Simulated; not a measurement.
Set up this calculation, as the native input.

| Item | Value |
| --- | --- |
| Task | single point |
| Functional | PBE |
| Potentials or basis | built-in PAW |
| Cutoff | 420 eV (not typed: the program's choice for these potentials) |
| k mesh | 11 × 11 × 7 |
| Occupations | fermi-dirac, width 0.05 eV |
| Spin | collinear spin, ferromagnetic start |
| Starting moments | [2.1, 3.5] μB |

Crystal: CoIr.

```
CELL_PARAMETERS angstrom
2.67464 0.00000 0.00000
-1.33732 2.31631 0.00000
0.00000 0.00000 4.10252
ATOMIC_POSITIONS crystal
Ir 0.66667 0.33333 0.50000
Co 0.00000 0.00000 0.00000
```

The cell comes from a database or a generator and needn't be the stable form of this composition.

One way to write it, as run:

input.yaml

```yaml
crystal:
  lattice:
    - [2.6746398389, 0.0, 0.0]
    - [-1.3373199195, 2.3163060465, 0.0]
    - [0.0, 0.0, 4.102521]
  atoms:
    - { symbol: Ir, position: [0.6666666667, 0.3333333333, 0.5], spin: 2.1 }
    - { symbol: Co, position: [0.0, 0.0, 0.0], spin: 3.5 }
hamiltonian:
  xc: pbe
  pseudopotentials: { kind: paw }
magnetization:
  spin_polarized: true
kpoints:
  mp_grid: { grid: [11, 11, 7] }
scf:
  occupations: { method: fermi_dirac, width: 0.05 }
output:
  forces: true
  stress: true
  eigenvalues: true
  write_density: true
  write_potential: true
  elf: true
  volumetric_format: npy
```

Potentials or basis: built-in PAW.

Run with:

```sh
$ dft run input.yaml --threads 2 --pin off --max-ram 5632MiB --backend cpu --events-out ev --progress --plain --runs-dir out
```

Results of the run:

The pressure is 5.7 GPa, the band gap on the k mesh is none (metal or under the smearing width) and the net moment is 1.84 μB per cell. The absolute moment is 1.98 μB per cell and the site moments are Ir +0.27; Co +1.63 μB.

Wall time 6.7 s on 2 threads of Arm Neoverse V2, with other jobs on the host, peak memory 0.36 GiB.
